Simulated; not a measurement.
# Sn2Au: one candidate structure, part 2 of 2

Where does Sn2Au go from the start given, structure listed in a database for this formula (Pbca, No. 61)?

DFT PBE, scalar-relativistic, plane waves, PAW. Earlier steps stand in the parts before.

## Step 3: Full relaxation

Contents of input.yaml:

```yaml
crystal:
  lattice:
    - [6.95608227, 0.0, 0.0]
    - [0.0, 7.06648085, 0.0]
    - [0.0, 0.0, 12.03625791]
  atoms:
    - { symbol: Sn, position: [0.62887777, 0.51899849, 0.32617936] }
    - { symbol: Sn, position: [0.12887777, 0.98100151, 0.67382064] }
    - { symbol: Sn, position: [0.37112223, 0.01899849, 0.17382064] }
    - { symbol: Sn, position: [0.87112223, 0.48100151, 0.82617936] }
    - { symbol: Sn, position: [0.37112223, 0.48100151, 0.67382064] }
    - { symbol: Sn, position: [0.87112223, 0.01899849, 0.32617936] }
    - { symbol: Sn, position: [0.62887777, 0.98100151, 0.82617936] }
    - { symbol: Sn, position: [0.12887777, 0.51899849, 0.17382064] }
    - { symbol: Sn, position: [0.85570931, 0.24298098, 0.08765998] }
    - { symbol: Sn, position: [0.35570931, 0.25701902, 0.91234002] }
    - { symbol: Sn, position: [0.14429069, 0.74298098, 0.41234002] }
    - { symbol: Sn, position: [0.64429069, 0.75701902, 0.58765998] }
    - { symbol: Sn, position: [0.14429069, 0.75701902, 0.91234002] }
    - { symbol: Sn, position: [0.64429069, 0.74298098, 0.08765998] }
    - { symbol: Sn, position: [0.85570931, 0.25701902, 0.58765998] }
    - { symbol: Sn, position: [0.35570931, 0.24298098, 0.41234002] }
    - { symbol: Au, position: [0.51023315, 0.88297424, 0.38122503] }
    - { symbol: Au, position: [0.01023315, 0.61702576, 0.61877497] }
    - { symbol: Au, position: [0.48976685, 0.38297424, 0.11877497] }
    - { symbol: Au, position: [0.98976685, 0.11702576, 0.88122503] }
    - { symbol: Au, position: [0.48976685, 0.11702576, 0.61877497] }
    - { symbol: Au, position: [0.98976685, 0.38297424, 0.38122503] }
    - { symbol: Au, position: [0.51023315, 0.61702576, 0.88122503] }
    - { symbol: Au, position: [0.01023315, 0.88297424, 0.11877497] }
basis:
  ecutwfc: 420
kpoints:
  mp_grid: { grid: [6, 6, 4] }
hamiltonian:
  xc: pbe
scf:
  occupations: { method: gaussian, width: 0.1 }
output:
  forces: true
  stress: true
  eigenvalues: true
  write_density: true
  write_potential: true
  elf: true
  volumetric_format: npy
relax:
  adjacent_minimum: "off"
  f_tol: 0.01
  max_steps: 80
  cell: { stress_tol: 0.05 }
```

Command:

```sh
$ dft run input.yaml --threads 4 --pin off --max-ram 10240MiB --backend cpu --events-out ev --progress --plain --runs-dir out
```

Log:

```text
Warning: RAYON_NUM_THREADS=4 ignored (pool sized by the plan → 4); use --threads N
Engine: dft, aarch64-unknown-linux-gnu
Pseudopotentials: kind: paw
Pseudopotential: Sn, paw, valence charge 14, recommended cutoff 420 eV (normal), Sn.paw
Pseudopotential: Au, paw, valence charge 19, recommended cutoff 420 eV (normal), Au.paw
Functional definition: PBE
  parameter kappa = 0.804
  parameter beta = 0.06672455060314922
  exchange = pbe_x(kappa = kappa, mu = beta*pi^2/3)
  correlation = pbe_c(beta = beta)
Crystal: 24 atoms, lattice volume = 591.643 Å³
Basis set: ecut = 420 eV, 11569 PW (Γ), exchange–correlation on 96×96×162 points (8 copies of the dense FFT grid, shifted against one another)
Bands: 226, of which v1, the nominal top of the filled ones, is band 188 counted from 1 (187 counted from 0)
Symmetry: 8 space group operations
Space group: Pbca (ITA 61), of the structure as read, at distance tolerance 8.4e-5 Å
k-points: 48 of 144
Non-local potential: Sn, projectors of the file, l = 0: 2, l = 1: 2, l = 2: 2, l = 3: 2
Non-local potential: Au, projectors of the file, l = 0: 3, l = 1: 2, l = 2: 2, l = 3: 1
PAW form: soft (Blöchl's): semilocal exchange-correlation on the pseudo side does not see the compensation charge
PAW one-centre angular grid: Sn, 590 points (default); XC on 64 Gauss nodes
PAW one-centre angular grid: Au, 590 points (default); XC on 64 Gauss nodes
Initial density: superposition of atomic densities (neutral atoms: chi_scale 0, normalization atom), corrected by the library's trained network
Initial wavefunctions: pseudopotential atomic-orbital guess
Functional: x = pbe(κ = 0.804, μ = 0.2195149727645171), c = pbe(β = 0.06672455060314922)
SCF iter   1: F=—  HF=-201585.104281 eV  |F-HF|=—  |Δ(HF+E_count)|=         —  Δρ=1.65e-3  dr2=1.84e-2  ethr=1.77e-3  ⟨swp⟩=5.1  Hψ=39527  notcnv=0  defer=604
preconditioner: auto → Kerker (q_TF=auto, 2.530 Å⁻¹)  [metal: Δε(μ)=0.013 eV  Ē_g=16.753 eV  σ=0.100 eV  W_gap=0.07  n_scr=148 (ndim 8)  ℏωp=27.0 eV  f_vac=0.000  D(μ)=8.52/eV (n_scr^D=38)]
SCF iter   2: F=—  HF=-201585.106042 eV  |F-HF|=—  |Δ(HF+E_count)|=   1.76e-3  Δρ=1.03e-3  dr2=8.06e-3  ethr=4.90e-6  ⟨swp⟩=2.4  Hψ=18627  notcnv=0  defer=612
SCF iter   3: F=—  HF=-201585.105655 eV  |F-HF|=—  |Δ(HF+E_count)|=   3.87e-4  Δρ=1.96e-4  dr2=2.39e-4  ethr=2.14e-6  ⟨swp⟩=2.0  Hψ=13097  notcnv=0  defer=612
SCF iter   4: F=—  HF=-201585.105644 eV  |F-HF|=—  |Δ(HF+E_count)|=   1.13e-5  Δρ=8.05e-5  dr2=4.41e-5  ethr=6.35e-8  ⟨swp⟩=2.0  Hψ=17334  notcnv=0  defer=612
SCF iter   5: F=—  HF=-201585.106414 eV  |F-HF|=—  |Δ(HF+E_count)|=   7.71e-4  Δρ=3.16e-5  dr2=7.76e-6  ethr=1.17e-8  ⟨swp⟩=2.0  Hψ=12343  notcnv=0  defer=612
SCF iter   6: F=—  HF=-201585.106416 eV  |F-HF|=—  |Δ(HF+E_count)|=   1.67e-6  Δρ=9.19e-6  dr2=8.05e-7  ethr=2.06e-9  ⟨swp⟩=2.0  Hψ=13092  notcnv=0  defer=612
SCF iter   7: F=—  HF=-201585.106416 eV  |F-HF|=—  |Δ(HF+E_count)|=   7.21e-8  Δρ=3.67e-6  dr2=1.40e-7  ethr=2.14e-10  ⟨swp⟩=3.0  Hψ=19332  notcnv=0  defer=612
SCF iter   8: F=-201585.106416 eV  HF=-201585.106416 eV  |F-HF|=5.73e-9  |Δ(HF+E_count)|=   1.80e-8  Δρ=1.15e-6  dr2=1.74e-8  ethr=2.66e-11  ⟨swp⟩=15.2  Hψ=80742  notcnv=0
SCF 1 converged in 8 iterations: F = -201585.106416 eV  dr2 = 1.74e-8
relax step   1: F+E_penalty+E_count = -201585.10641615 eV  Δ(F+E_penalty+E_count) = +0.000e0 eV  max|allowed force component| = 8.127e-2 eV/Å  Δτ_max = 0.0000 Å  P = +2.465 GPa  Ω = 591.643 Å³  (8 SCF iters, dr2 threshold 1.00e-7 eV, accepted)
[... from here on, the SCF cycles and remarks between the steps are left out ...]
relax step   2: F+E_penalty+E_count = -201585.03999577 eV  Δ(F+E_penalty+E_count) = +6.642e-2 eV  max|allowed force component| = 6.831e-2 eV/Å  Δτ_max = 0.0330 Å  P = -2.409 GPa  Ω = 638.815 Å³  energy of the carried Pulay correction = -1.486e-2 eV  (8 SCF iters, dr2 threshold 2.40e-6 eV, rejected (line search))
relax step   3: F+E_penalty+E_count = -201585.26428349 eV  Δ(F+E_penalty+E_count) = -1.579e-1 eV  max|allowed force component| = 9.012e-3 eV/Å  Δτ_max = 0.0142 Å  P = -0.037 GPa  Ω = 612.510 Å³  energy of the carried Pulay correction = -6.716e-3 eV  (11 SCF iters, accepted)
relax step   4: F+E_penalty+E_count = -201585.26534230 eV  Δ(F+E_penalty+E_count) = -1.059e-3 eV  max|allowed force component| = 1.016e-2 eV/Å  Δτ_max = 0.0168 Å  P = -0.003 GPa  Ω = 611.881 Å³  energy of the carried Pulay correction = -6.517e-3 eV  (8 SCF iters, dr2 threshold 1.87e-8 eV, accepted)
relax step   5: F+E_penalty+E_count = -201585.26703024 eV  Δ(F+E_penalty+E_count) = -1.688e-3 eV  max|allowed force component| = 6.543e-3 eV/Å  Δτ_max = 0.0135 Å  P = -0.001 GPa  Ω = 611.489 Å³  energy of the carried Pulay correction = -6.393e-3 eV  (8 SCF iters, dr2 threshold 8.34e-9 eV, accepted)
relax step   6: F+E_penalty+E_count = -201585.26770652 eV  Δ(F+E_penalty+E_count) = -6.763e-4 eV  max|allowed force component| = 3.366e-3 eV/Å  Δτ_max = 0.0115 Å  P = +0.001 GPa  Ω = 611.089 Å³  energy of the carried Pulay correction = -6.266e-3 eV  (10 SCF iters, accepted)
relax step   7: F+E_penalty+E_count = -201585.27371051 eV  Δ(F+E_penalty+E_count) = -6.004e-3 eV  max|allowed force component| = 3.316e-3 eV/Å  Δτ_max = 0.0000 Å  P = -0.004 GPa  Ω = 611.089 Å³  stress off target by 1.09e-2 GPa  SCF on the basis re-selected at this cell (its energy is not comparable with the rows above)  (6 SCF iters)
basis re-selected at this cell: Δ(F+E_penalty+E_count) = -6.004e-3 eV, ΔP = -0.005 GPa vs the last step (what re-selecting the basis moved, of the pressure what is left beyond the Pulay correction that the steps carried, after the strain that the cell walked since its last selection, with what the two solves' SCF thresholds leave and, on support functions, any second-order correction that the steps lacked; it is no measure of the basis error at this ecutwfc). This SCF's stress stands 1.09e-2 GPa from its target on what of the cell is left free (relax.cell.stress_tol is 5.00e-2 GPa) and its largest allowed force component is 3.32e-3 eV/Å (relax.f_tol is 1.00e-2 eV/Å): within both
SCF converged after 6 iterations
Free energy (F): -201585.273711 eV
Harris-Foulkes:  -201585.273711 eV  (|F-HF|=0.00e0)
Internal energy: -201585.228836 eV  (E = F + TS)
E sigma→0 (E₀):  -201585.251273 eV
Entropy (-TS):   -0.044874 eV (-1.870 meV/atom)
Fermi energy:    12.017676 eV
--- Per-component energies (eV) ---
  E_band       = -4090.013350
  E_kinetic    = 7810.418552
  E_local      = -34231.656743  (includes V_loc(G=0)·N_el)
  E_nonlocal   = 56.852343
  E_hartree    = 17292.847615
  E_xc         = -7944.218506
  E_vxc        = -3737.939056  (∫ρ·V_xc dr)
  E_paw        = -143830.572794  (= ΣΔE_a)
  E_vpaw       = -8573.393812  (= ΣTr[D̂ρ^β])
  E_aug_tail   = 0.011052  (compensation charges beyond the density's cutoff)
  E_ewald      = -40738.910355
  E_smearing   = -0.044874  (= −TS)
  E_closure    = 0.000000  (closes the sum)
  Σ components = -201585.273711   (vs F -201585.273711, Δ=0.00e0)
--- Forces (eV/Å), atoms counted from 1 ---
  atom   1  Sn     0.00036618     0.00042621    -0.00027275
  atom   2  Sn     0.00036618    -0.00042621     0.00027275
  atom   3  Sn    -0.00036618     0.00042621     0.00027275
  atom   4  Sn    -0.00036618    -0.00042621    -0.00027275
  atom   5  Sn    -0.00036618    -0.00042621     0.00027275
  atom   6  Sn    -0.00036618     0.00042621    -0.00027275
  atom   7  Sn     0.00036618    -0.00042621    -0.00027275
  atom   8  Sn     0.00036618     0.00042621     0.00027275
  atom   9  Sn    -0.00231614     0.00027132     0.00156662
  atom  10  Sn    -0.00231614    -0.00027132    -0.00156662
  atom  11  Sn     0.00231614     0.00027132    -0.00156662
  atom  12  Sn     0.00231614    -0.00027132     0.00156662
  atom  13  Sn     0.00231614    -0.00027132    -0.00156662
  atom  14  Sn     0.00231614     0.00027132     0.00156662
  atom  15  Sn    -0.00231614    -0.00027132     0.00156662
  atom  16  Sn    -0.00231614     0.00027132    -0.00156662
  atom  17  Au     0.00013218    -0.00154162     0.00331610
  atom  18  Au     0.00013218     0.00154162    -0.00331610
  atom  19  Au    -0.00013218    -0.00154162    -0.00331610
  atom  20  Au    -0.00013218     0.00154162     0.00331610
  atom  21  Au    -0.00013218     0.00154162    -0.00331610
  atom  22  Au    -0.00013218    -0.00154162     0.00331610
  atom  23  Au     0.00013218     0.00154162     0.00331610
  atom  24  Au     0.00013218    -0.00154162    -0.00331610
  max |Σ_I F_I| component: 1.26e-17 eV/Å
--- Stress (GPa, compression-positive) ---
       -0.010167      -0.000000       0.000000
       -0.000000       0.009302       0.000000
        0.000000       0.000000      -0.010911
  P = ⅓ Tr σ = -0.0039 GPa (-0.039 kbar)
--- Band table (eV; the first three rows and the last of 48) ---
  k-point 0: bands = ["-94.2064", "-94.2064", "-94.2064", "-94.2064", "-94.2062", "-94.2062", "-94.2062", "-94.2062", "-45.6715", "-45.6714", "-45.6714", "-45.6714", "-45.6708", "-45.6707", "-45.6707", "-45.6707", "-45.6298", "-45.6298", "-45.6298", "-45.6297", "-45.6290", "-45.6290", "-45.6290", "-45.6290", "-45.5723", "-45.5723", "-45.5723", "-45.5723", "-45.5616", "-45.5616", "-45.5616", "-45.5616", "-9.5529", "-9.5458", "-9.5442", "-9.5367", "-9.5355", "-9.5311", "-9.5225", "-9.5208", "-9.4859", "-9.4841", "-9.4797", "-9.4777", "-9.4776", "-9.4764", "-9.4739", "-9.4675", "-9.4669", "-9.4668", "-9.4666", "-9.4633", "-9.4625", "-9.4618", "-9.4525", "-9.4510", "-9.4492", "-9.4480", "-9.4451", "-9.4431", "-9.4428", "-9.4426", "-9.4405", "-9.4404", "-9.4272", "-9.4267", "-9.4252", "-9.4244", "-9.4234", "-9.4208", "-9.4192", "-9.4172", "-9.4070", "-9.3981", "-9.3980", "-9.3971", "-9.3950", "-9.3937", "-9.3912", "-9.3853", "-9.3842", "-9.3835", "-9.3835", "-9.3822", "-9.3808", "-9.3793", "-9.3793", "-9.3749", "-9.3651", "-9.3605", "-9.3566", "-9.3561", "-9.3546", "-9.3526", "-9.3488", "-9.3488", "-9.3420", "-9.3389", "-9.3387", "-9.3384", "-9.3380", "-9.3346", "-9.3340", "-9.3325", "-9.3042", "-9.2929", "-9.2925", "-9.2907", "-9.2864", "-9.2853", "-9.2835", "-9.2823", "1.4770", "2.4015", "2.6166", "3.4937", "3.9416", "3.9726", "4.0225", "4.0376", "4.6510", "4.6601", "4.7437", "4.8805", "5.1257", "5.1590", "6.1380", "6.1958", "6.3216", "6.3318", "6.4631", "6.5594", "6.5612", "6.5698", "6.5704", "6.5733", "6.6193", "6.7138", "6.7602", "6.7623", "6.9588", "6.9727", "7.0316", "7.0693", "7.0905", "7.0969", "7.1076", "7.1389", "7.1422", "7.1426", "7.1583", "7.1631", "7.3148", "7.3197", "7.3384", "7.3461", "7.4060", "7.4736", "7.4772", "7.6182", "7.6513", "7.6586", "7.6767", "7.6810", "7.6817", "7.8094", "7.8990", "8.0685", "8.2237", "8.5094", "8.9103", "8.9627", "8.9678", "8.9926", "9.4836", "9.6092", "9.8086", "9.8784", "10.0347", "10.2098", "10.2307", "10.3349", "10.5668", "10.9064", "11.3066", "11.3255", "11.4922", "11.5725", "11.8330", "12.0419", "12.2206", "12.4122", "13.0122", "13.4316", "13.5316", "13.8056", "14.1325", "14.6721", "14.7967", "14.8477", "14.8647", "14.9104", "15.0862", "15.1533", "15.2024", "15.3424", "15.8354", "16.0851", "16.1383", "16.2426", "16.3988", "16.4699", "16.4722", "16.8500", "17.0665", "17.0950", "17.3800", "17.4201", "17.6616", "17.8306", "17.9448", "17.9847", "18.1402", "18.2011", "18.2228", "18.3944"]
[... 3 lines left out ...]
--- Relaxed structure (6 steps of the walk, 5 accepted, 1 SCFs on fresh bases) ---
  F+E_penalty+E_count = -201585.27371051 eV   max|allowed force component| = 3.316e-3 eV/Å   (the final SCF, on the basis selected at the relaxed cell)
  cell:  # Å, volume = 611.0889 Å³
    - [7.0364518411521555, 3.829981210540945e-33, -6.383302017568244e-33]
    - [3.890766070561067e-33, 7.176466653514273, 8.232437110671275e-18]
    - [-1.104516399011404e-32, 1.4022218186849643e-17, 12.1015221456525]
  atoms:
    - { symbol: Sn, position: [0.6279116387643299, 0.5238057328437139, 0.32677766249387175] }
    - { symbol: Sn, position: [0.12791163876432998, 0.9761942671562864, 0.6732223375061283] }
    - { symbol: Sn, position: [0.37208836123567, 0.023805732843713876, 0.17322233750612817] }
    - { symbol: Sn, position: [0.8720883612356704, 0.4761942671562862, 0.8267776624938716] }
    - { symbol: Sn, position: [0.37208836123567, 0.4761942671562862, 0.6732223375061283] }
    - { symbol: Sn, position: [0.8720883612356704, 0.023805732843713876, 0.32677766249387175] }
    - { symbol: Sn, position: [0.6279116387643299, 0.9761942671562864, 0.8267776624938716] }
    - { symbol: Sn, position: [0.12791163876432998, 0.5238057328437139, 0.17322233750612817] }
    - { symbol: Sn, position: [0.8529426091356666, 0.24582482360108618, 0.08775695521771718] }
    - { symbol: Sn, position: [0.35294260913566666, 0.2541751763989139, 0.9122430447822828] }
    - { symbol: Sn, position: [0.14705739086433336, 0.7458248236010864, 0.41224304478228274] }
    - { symbol: Sn, position: [0.6470573908643334, 0.754175176398914, 0.5877569552177171] }
    - { symbol: Sn, position: [0.14705739086433336, 0.754175176398914, 0.9122430447822828] }
    - { symbol: Sn, position: [0.6470573908643334, 0.7458248236010864, 0.08775695521771718] }
    - { symbol: Sn, position: [0.8529426091356666, 0.2541751763989139, 0.5877569552177171] }
    - { symbol: Sn, position: [0.35294260913566666, 0.24582482360108618, 0.41224304478228274] }
    - { symbol: Au, position: [0.5120462561153876, 0.8875679812181105, 0.38170973696622446] }
    - { symbol: Au, position: [0.01204625611538754, 0.6124320187818897, 0.6182902630337755] }
    - { symbol: Au, position: [0.4879537438846125, 0.38756798121811065, 0.1182902630337755] }
    - { symbol: Au, position: [0.9879537438846124, 0.11243201878188942, 0.8817097369662246] }
    - { symbol: Au, position: [0.4879537438846125, 0.11243201878188942, 0.6182902630337755] }
    - { symbol: Au, position: [0.9879537438846124, 0.38756798121811065, 0.38170973696622446] }
    - { symbol: Au, position: [0.5120462561153876, 0.6124320187818897, 0.8817097369662246] }
    - { symbol: Au, position: [0.01204625611538754, 0.8875679812181105, 0.1182902630337755] }
```

It took 17 min on 4 threads of Arm Neoverse V2, shared host; peak memory 5.6 GiB.

Step by step:

```csv
step,E - E(step 1) (eV/cell),largest force component (eV/Å),pressure (GPa),volume (Å³)
1,0.0000,0.0813,2.46,591.64
2,0.0664,0.0683,-2.41,638.81
3,-0.1579,0.0090,-0.04,612.51
4,-0.1589,0.0102,0.00,611.88
5,-0.1606,0.0065,0.00,611.49
6,-0.1613,0.0034,0.00,611.09
7,-0.1673,0.0033,0.00,611.09
```

Step 1 is the start. Step 7 repeats the geometry before it on a plane-wave basis chosen anew for that cell, so its energy need not be comparable with the rows above. Step 2 was tried and not accepted.

|  | before | after | change |
| --- | --- | --- | --- |
| a (Å) | 6.956 | 7.036 | +1.2 % |
| b (Å) | 7.066 | 7.176 | +1.6 % |
| c (Å) | 12.036 | 12.102 | +0.5 % |
| volume (Å³/atom) | 24.65 | 25.46 | +3.3 % |
| shortest distance (Å) | 2.757 | 2.787 | +1.1 % |
| space group (0.01 Å) | Pbca | Pbca | same |

The run keeps the 8 symmetry operations of the start, so it could not have lowered the symmetry.

Density in a lattice plane of the grid's cell (edges 7.04 and 12.10 Å, at 0.246 of the third edge), which holds Sn.

Ten even steps from '0' (0.04 e/Å³) to '9' (14.08 e/Å³):
```
00001410000000
00003920000000
00000100000000
00000000000000
00000000000000
00000000000000
00000000000010
00000000000392
00000000000141
00000000000000
00001410000000
00003920000000
00000100000000
00000000000000
00000000000000
00000000000000
00000000000010
00000000000393
00000000000141
00000000000000
```
Columns run along the first of these edges and rows up along the second, over one cell in 14 and 20 even steps from the bottom left corner. Atoms in the plane (fractional): Sn at (0.85, 0.09), Sn at (0.35, 0.91), Sn at (0.85, 0.59), Sn at (0.35, 0.41).

ELF in the same plane.

Ten even steps from ' ' (0.00) to '@' (0.40):
```
####@@%%++..++##++..::**%%%%
@@##@@%%..  --%%##::::**##%%
%%##%%@@%%**##%%**::--**%%%%
##**++++####**++::..::++##%%
--::..::--====--::..::--====
==::..::++######**++++####**
%%**::--**%%%%%%##%%@@%%**##
%%##::::**##%%@@##@@%%::  --
##++..::**%%%%####@@%%++..++
##====######%%##====######%%
####@@%%++..++##++..::**%%%%
%%##@@%%::  --%%**..::**####
%%##%%%%%%**##%%++::--**%%%%
##**++++####**==::..::**%%%%
--::..::--++==--::..::--++==
==::..::**%%%%##**++++####**
%%++::--**%%%%%%##%%%%%%**##
%%##::::**####%%##@@%%..  ::
##++..::**%%%%####@@%%++..++
##====##########====########
```
Columns run along the first of these edges and rows up along the second, over one cell in 14 and 20 even steps from the bottom left corner. Atoms in the plane (fractional): Sn at (0.85, 0.09), Sn at (0.35, 0.91), Sn at (0.85, 0.59), Sn at (0.35, 0.41).

Both are smooth fields of the valence electrons: close to the nuclei they are not physical.

Maxima of ELF outside the ion cores: 0.64 on the Sn–Sn line, 1.5 Å from Sn.

## Step 4: Results

The summary covers parts 1 to 2. Changes of volume or cell count from the first structure of part 1.

Formation energies count from the elements, computed with the same settings in runs not shown here.

| quantity | value |
| --- | --- |
| cell | a = 7.036 Å, b = 7.176 Å, c = 12.102 Å, α = 90.00°, β = 90.00°, γ = 90.00° |
| space group | Pbca (No. 61) |
| volume | 25.46 Å³/atom |
| gap on the mesh | none (metal) |
| formation energy from the elements | -0.135 eV/atom |

The space group stayed Pbca, and from the first guess the volume went from 24.65 to 25.46 Å³/atom. With -0.13 eV/atom it lies under the elements, which doesn't yet make it stable against other compounds of them. Spin-orbit coupling is left out for Au.
